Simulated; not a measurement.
# C2H6O2Si: a few dozen steps of dynamics

Aim: follow C2H6O2Si for 30 steps with a Nosé-Hoover thermostat (1000 K) and see how far bonds stretch and how energy moves between motion and potential.

Method: revPBE/def2-SVP; program: unnamed code, Gaussian basis.

### Step 1. The relaxed structure

The structure was relaxed beforehand with PBE0-D4 in a triple-zeta def2 set.

11 atoms, charge 0, spin multiplicity 1.

Atoms are counted from 1 here; the program's logs count them from 0.

Bond lengths: O1–C2 1.207 Å, C2–C3 1.484 Å, C2–H6 1.107 Å, C3–O4 1.399 Å, C3–Si5 1.918 Å, C3–H7 1.102 Å, O4–H8 0.971 Å, Si5–H9 1.481 Å, Si5–H10 1.483 Å, Si5–H11 1.488 Å. Angles: O1–C2–C3 121.5°, O1–C2–H6 121.7°, C3–C2–H6 116.8°, C2–C3–O4 111.7°, C2–C3–Si5 110.6°, C2–C3–H7 107.6°, O4–C3–Si5 108.5°, O4–C3–H7 111.5°, Si5–C3–H7 106.9°, C3–O4–H8 105.2°, C3–Si5–H9 107.5°, C3–Si5–H10 108.7°, C3–Si5–H11 110.0°, H9–Si5–H10 110.8°, H9–Si5–H11 109.7°, H10–Si5–H11 110.1°.

Coordinates:

```
O    -1.6680   -0.3813    1.5815
C    -0.5251   -0.0664    1.3566
C     0.2022   -0.5800    0.1697
O    -0.5471   -1.5382   -0.5219
Si    0.6215    0.8521   -1.0349
H     0.0277    0.6281    2.0180
H     1.1617   -0.9945    0.5201
H    -1.3968   -1.5840   -0.0535
H     1.3500    0.2676   -2.1848
H    -0.6439    1.4851   -1.4787
H     1.4833    1.8544   -0.3516
```

### Step 2. Dynamics

The input, in.yaml:

```yaml
crystal:
  periodic: [false, false, false]
  atoms:
    - {symbol: O, position_ang: [-1.667991, -0.381341, 1.581450]}
    - {symbol: C, position_ang: [-0.525104, -0.066373, 1.356644]}
    - {symbol: C, position_ang: [0.202220, -0.580046, 0.169715]}
    - {symbol: O, position_ang: [-0.547140, -1.538201, -0.521874]}
    - {symbol: Si, position_ang: [0.621490, 0.852135, -1.034901]}
    - {symbol: H, position_ang: [0.027656, 0.628123, 2.017967]}
    - {symbol: H, position_ang: [1.161658, -0.994473, 0.520110]}
    - {symbol: H, position_ang: [-1.396837, -1.583961, -0.053455]}
    - {symbol: H, position_ang: [1.349972, 0.267584, -2.184799]}
    - {symbol: H, position_ang: [-0.643864, 1.485121, -1.478712]}
    - {symbol: H, position_ang: [1.483339, 1.854433, -0.351643]}
basis:
  gaussian: {orbitals: def2-SVP}
hamiltonian: {xc: {name: revPBE}}
md: {timestep: 0.5 fs, n_steps: 30, ensemble: nvt_nose_hoover, temperature: 1000, initial_velocities: maxwell_boltzmann, seed: 61}
```

On the command line:

```bash
$ dft run in.yaml --threads 4 --pin off --events-out ev --progress --plain --max-ram 10444MiB
```

What it wrote:

```text
Functional definition: revPBE
  name "revPBE"
  cite "Zhang & Yang, Phys. Rev. Lett. 80, 890 (1998) doi:10.1103/PhysRevLett.80.890"
  cite "Perdew, Burke & Ernzerhof, Phys. Rev. Lett. 77, 3865 (1996) doi:10.1103/PhysRevLett.77.3865"
  parameter kappa = 1.245
  parameter beta = 0.06672455060314922
  exchange = pbe_x(kappa = kappa, mu = beta*pi^2/3)
  correlation = pbe_c(beta = beta)
1146 factors; their error is unknown
mean field evaluation 1: about -14125.5474 eV, gradient 5.6e1 eV
mean field evaluation 2: about -14108.3629 eV, gradient 1.1e2 eV
mean field evaluation 4: about -14131.7428 eV, gradient 1.1e1 eV
mean field evaluation 8: about -14131.9959 eV, gradient 2.2e-1 eV
mean field evaluation 16: about -14131.9272 eV, gradient 1.2e-4 eV
mean field -14131.92720664 eV, -519.3387458799 hartree, gradient 3.3e-5 eV, S^2 0.000000; 0 other end points of the search recorded, 0 dependent functions left out
the calculation of the forces begins
reference -14131.92724654 eV, -519.3387473459 hartree; 24, 24 occupied and 80, 80 virtual orbitals, 1146 factors
md step     0: t =     0.00 fs  T =  1000.0 K  F+E_penalty+E_count = -14131.92720664 eV  E_kin = 1.163340 eV  conserved = -14130.76386665 eV  (28 SCF iters)
these checks for a lower state are left out or cut short: starts, cluster_reference, orbital_swaps, neighbouring_geometries, increment
1146 factors; their error is unknown
mean field -14131.90088571 eV, -519.3377786034 hartree, gradient 2.2e-5 eV, S^2 0.000000; 0 other end points of the search recorded, 0 dependent functions left out
the calculation of the forces begins
reference -14131.90092568 eV, -519.3377800721 hartree; 24, 24 occupied and 80, 80 virtual orbitals, 1146 factors
md step     1: t =     0.50 fs  T =   977.7 K  F+E_penalty+E_count = -14131.90088571 eV  E_kin = 1.137368 eV  conserved = -14130.76351827 eV  (31 SCF iters)
these checks for a lower state are left out or cut short: starts, cluster_reference, orbital_swaps, neighbouring_geometries, increment
1146 factors; their error is unknown
mean field evaluation 32: about -14131.8485 eV, gradient 2.3e-5 eV
mean field -14131.84852497 eV, -519.3358543817 hartree, gradient 2.3e-5 eV, S^2 0.000000; 0 other end points of the search recorded, 0 dependent functions left out
the calculation of the forces begins
reference -14131.84856504 eV, -519.3358558543 hartree; 24, 24 occupied and 80, 80 virtual orbitals, 1146 factors
md step     2: t =     1.00 fs  T =   933.5 K  F+E_penalty+E_count = -14131.84852497 eV  E_kin = 1.085964 eV  conserved = -14130.76256239 eV  (31 SCF iters)
[... from here on, the SCF cycles and remarks between the steps are left out ...]
md step     3: t =     1.50 fs  T =   880.3 K  F+E_penalty+E_count = -14131.78542921 eV  E_kin = 1.024076 eV  conserved = -14130.76136036 eV  (31 SCF iters)
md step     4: t =     2.00 fs  T =   833.5 K  F+E_penalty+E_count = -14131.73017747 eV  E_kin = 0.969662 eV  conserved = -14130.76053239 eV  (32 SCF iters)
md step     5: t =     2.50 fs  T =   803.7 K  F+E_penalty+E_count = -14131.69546889 eV  E_kin = 0.934982 eV  conserved = -14130.76052181 eV  (32 SCF iters)
md step     6: t =     3.00 fs  T =   791.3 K  F+E_penalty+E_count = -14131.68170074 eV  E_kin = 0.920544 eV  conserved = -14130.76121825 eV  (32 SCF iters)
md step     7: t =     3.50 fs  T =   787.8 K  F+E_penalty+E_count = -14131.67846330 eV  E_kin = 0.916476 eV  conserved = -14130.76208508 eV  (32 SCF iters)
md step     8: t =     4.00 fs  T =   782.1 K  F+E_penalty+E_count = -14131.67227289 eV  E_kin = 0.909792 eV  conserved = -14130.76262364 eV  (32 SCF iters)
md step     9: t =     4.50 fs  T =   766.4 K  F+E_penalty+E_count = -14131.65406751 eV  E_kin = 0.891595 eV  conserved = -14130.76267065 eV  (32 SCF iters)
md step    10: t =     5.00 fs  T =   739.2 K  F+E_penalty+E_count = -14131.62203658 eV  E_kin = 0.859951 eV  conserved = -14130.76234696 eV  (32 SCF iters)
md step    11: t =     5.50 fs  T =   703.7 K  F+E_penalty+E_count = -14131.58016969 eV  E_kin = 0.818636 eV  conserved = -14130.76186604 eV  (32 SCF iters)
md step    12: t =     6.00 fs  T =   665.5 K  F+E_penalty+E_count = -14131.53520707 eV  E_kin = 0.774225 eV  conserved = -14130.76139488 eV  (32 SCF iters)
md step    13: t =     6.50 fs  T =   630.6 K  F+E_penalty+E_count = -14131.49408665 eV  E_kin = 0.733570 eV  conserved = -14130.76101777 eV  (32 SCF iters)
md step    14: t =     7.00 fs  T =   603.7 K  F+E_penalty+E_count = -14131.46252865 eV  E_kin = 0.702363 eV  conserved = -14130.76076405 eV  (32 SCF iters)
md step    15: t =     7.50 fs  T =   588.4 K  F+E_penalty+E_count = -14131.44444290 eV  E_kin = 0.684498 eV  conserved = -14130.76065014 eV  (33 SCF iters)
md step    16: t =     8.00 fs  T =   586.0 K  F+E_penalty+E_count = -14131.44158242 eV  E_kin = 0.681706 eV  conserved = -14130.76070187 eV  (33 SCF iters)
md step    17: t =     8.50 fs  T =   595.8 K  F+E_penalty+E_count = -14131.45310466 eV  E_kin = 0.693117 eV  conserved = -14130.76094833 eV  (31 SCF iters)
md step    18: t =     9.00 fs  T =   614.5 K  F+E_penalty+E_count = -14131.47515624 eV  E_kin = 0.714882 eV  conserved = -14130.76138817 eV  (33 SCF iters)
md step    19: t =     9.50 fs  T =   636.3 K  F+E_penalty+E_count = -14131.50096477 eV  E_kin = 0.740291 eV  conserved = -14130.76195985 eV  (33 SCF iters)
md step    20: t =    10.00 fs  T =   654.0 K  F+E_penalty+E_count = -14131.52184758 eV  E_kin = 0.760779 eV  conserved = -14130.76254506 eV  (32 SCF iters)
md step    21: t =    10.50 fs  T =   660.0 K  F+E_penalty+E_count = -14131.52907354 eV  E_kin = 0.767750 eV  conserved = -14130.76300788 eV  (33 SCF iters)
md step    22: t =    11.00 fs  T =   648.7 K  F+E_penalty+E_count = -14131.51603591 eV  E_kin = 0.754713 eV  conserved = -14130.76322749 eV  (33 SCF iters)
md step    23: t =    11.50 fs  T =   618.2 K  F+E_penalty+E_count = -14131.48017862 eV  E_kin = 0.719195 eV  conserved = -14130.76311455 eV  (33 SCF iters)
md step    24: t =    12.00 fs  T =   570.9 K  F+E_penalty+E_count = -14131.42439693 eV  E_kin = 0.664141 eV  conserved = -14130.76261313 eV  (33 SCF iters)
md step    25: t =    12.50 fs  T =   514.6 K  F+E_penalty+E_count = -14131.35779443 eV  E_kin = 0.598637 eV  conserved = -14130.76173394 eV  (32 SCF iters)
md step    26: t =    13.00 fs  T =   461.9 K  F+E_penalty+E_count = -14131.29519111 eV  E_kin = 0.537324 eV  conserved = -14130.76065547 eV  (33 SCF iters)
md step    27: t =    13.50 fs  T =   427.3 K  F+E_penalty+E_count = -14131.25395978 eV  E_kin = 0.497150 eV  conserved = -14130.75980409 eV  (33 SCF iters)
md step    28: t =    14.00 fs  T =   421.9 K  F+E_penalty+E_count = -14131.24734832 eV  E_kin = 0.490856 eV  conserved = -14130.75969852 eV  (33 SCF iters)
md step    29: t =    14.50 fs  T =   446.7 K  F+E_penalty+E_count = -14131.27680418 eV  E_kin = 0.519696 eV  conserved = -14130.76054562 eV  (33 SCF iters)
these checks for a lower state are left out or cut short: starts, cluster_reference, orbital_swaps, neighbouring_geometries, increment
1146 factors; their error is unknown
mean field -14131.32910272 eV, -519.3167659659 hartree, gradient 7.6e-6 eV, S^2 0.000000; 0 other end points of the search recorded, 0 dependent functions left out
the calculation of the forces begins
reference -14131.32914247 eV, -519.3167674270 hartree; 24, 24 occupied and 80, 80 virtual orbitals, 1146 factors
1146 factors; their error is unknown
mean field evaluation 256: about -14131.1643 eV, gradient 1.1e1 eV
mean field -14131.32910272 eV, -519.3167659659 hartree, gradient 1.5e-5 eV, S^2 0.000000; 1 other end points of the search recorded, 0 dependent functions left out
the calculation of the forces begins
reference -14131.32914247 eV, -519.3167674270 hartree; 24, 24 occupied and 80, 80 virtual orbitals, 1146 factors
md step    30: t =    15.00 fs  T =   490.7 K  F+E_penalty+E_count = -14131.32910272 eV  E_kin = 0.570832 eV  conserved = -14130.76197356 eV  (30 SCF iters)
Total energy: -14131.32914247 eV, -519.3167674270 hartree
Atom 0 at    -1.646149    -0.399478     1.697696 Å, force     0.223765     0.396375    -0.333524 eV/Å
Atom 1 at    -0.549821     0.045878     1.369772 Å, force    -1.165422    -3.408126    -1.635496 eV/Å
Atom 2 at     0.250546    -0.615838     0.178161 Å, force    -0.824238     0.575180     0.229834 eV/Å
Atom 3 at    -0.549804    -1.488366    -0.648633 Å, force    -0.184065    -0.161582     0.968925 eV/Å
Atom 4 at     0.617560     0.778383    -1.028635 Å, force    -0.400028     1.238906     0.772499 eV/Å
Atom 5 at    -0.133398     0.884126     1.849696 Å, force     1.283856     1.961357     1.190835 eV/Å
Atom 6 at     1.165178    -1.090597     0.601228 Å, force    -0.111199    -0.255556    -0.047005 eV/Å
Atom 7 at    -1.481485    -1.216195    -0.436895 Å, force     0.420552    -0.408527     0.007120 eV/Å
Atom 8 at     1.711593     0.730125    -1.961207 Å, force     0.875310    -0.514400    -0.892062 eV/Å
Atom 9 at    -0.692756     1.025955    -1.677006 Å, force    -0.225169     0.144150    -0.294472 eV/Å
Atom 10 at     0.936574     1.964117    -0.171122 Å, force     0.106639     0.432223     0.033345 eV/Å
Dipole moment:     0.303416     0.190291     0.009311 e Å
```

It took 26 s on 4 threads of Intel Xeon at 2.80GHz, shared host.

### Step 3. The trajectory

Every 2 steps, with energies from the start:

```
time (fs)  T (K)  potential (meV)  conserved (meV)  Si5–H9 (Å)
      0.0   1000              0.0             0.00       1.481
      1.0    933             78.7             1.30       1.529
      2.0    834            197.0             3.33       1.574
      3.0    791            245.5             2.65       1.612
      4.0    782            254.9             1.24       1.637
      5.0    739            305.2             1.52       1.646
      6.0    666            392.0             2.47       1.640
      7.0    604            464.7             3.10       1.617
      8.0    586            485.6             3.17       1.581
      9.0    615            452.1             2.48       1.534
     10.0    654            405.4             1.32       1.484
     11.0    649            411.2             0.64       1.438
     12.0    571            502.8             1.25       1.405
     13.0    462            632.0             3.21       1.393
     14.0    422            679.9             4.17       1.406
     15.0    491            598.1             1.89       1.438
```

Positions (Å) and forces (eV/Å) at 15.0 fs:

```xyz
11

O    -1.646   -0.399    1.698    0.224    0.396   -0.334
C    -0.550    0.046    1.370   -1.165   -3.408   -1.635
C     0.251   -0.616    0.178   -0.824    0.575    0.230
O    -0.550   -1.488   -0.649   -0.184   -0.162    0.969
Si    0.618    0.778   -1.029   -0.400    1.239    0.772
H    -0.133    0.884    1.850    1.284    1.961    1.191
H     1.165   -1.091    0.601   -0.111   -0.256   -0.047
H    -1.481   -1.216   -0.437    0.421   -0.409    0.007
H     1.712    0.730   -1.961    0.875   -0.514   -0.892
H    -0.693    1.026   -1.677   -0.225    0.144   -0.294
H     0.937    1.964   -0.171    0.107    0.432    0.033
```

### Step 4. Summary of results

| quantity | value |
| --- | --- |
| length | 30 steps of 0.5 fs |
| temperature, first and last frame | 1000, 491 K |
| temperature, second half | mean 558 K, from 422 to 660 K |
| swing of the potential | 680 meV |
| largest change of the conserved energy | 4.17 meV |
| range of Si5–H9 | 1.393 to 1.646 Å |

In words: From 1000 K at the start the temperature swings between 422 and 1000 K: with 11 atoms it has no steady value yet; starting near a minimum, about half of the kinetic energy flows into the potential. The conserved energy moves by 4.17 meV, 0.6 % of the potential's swing, so the step is short enough for this stretch. Si5–H9 swings most, by 0.25 Å; no bond breaks. A run of 15 fs gives no averages.
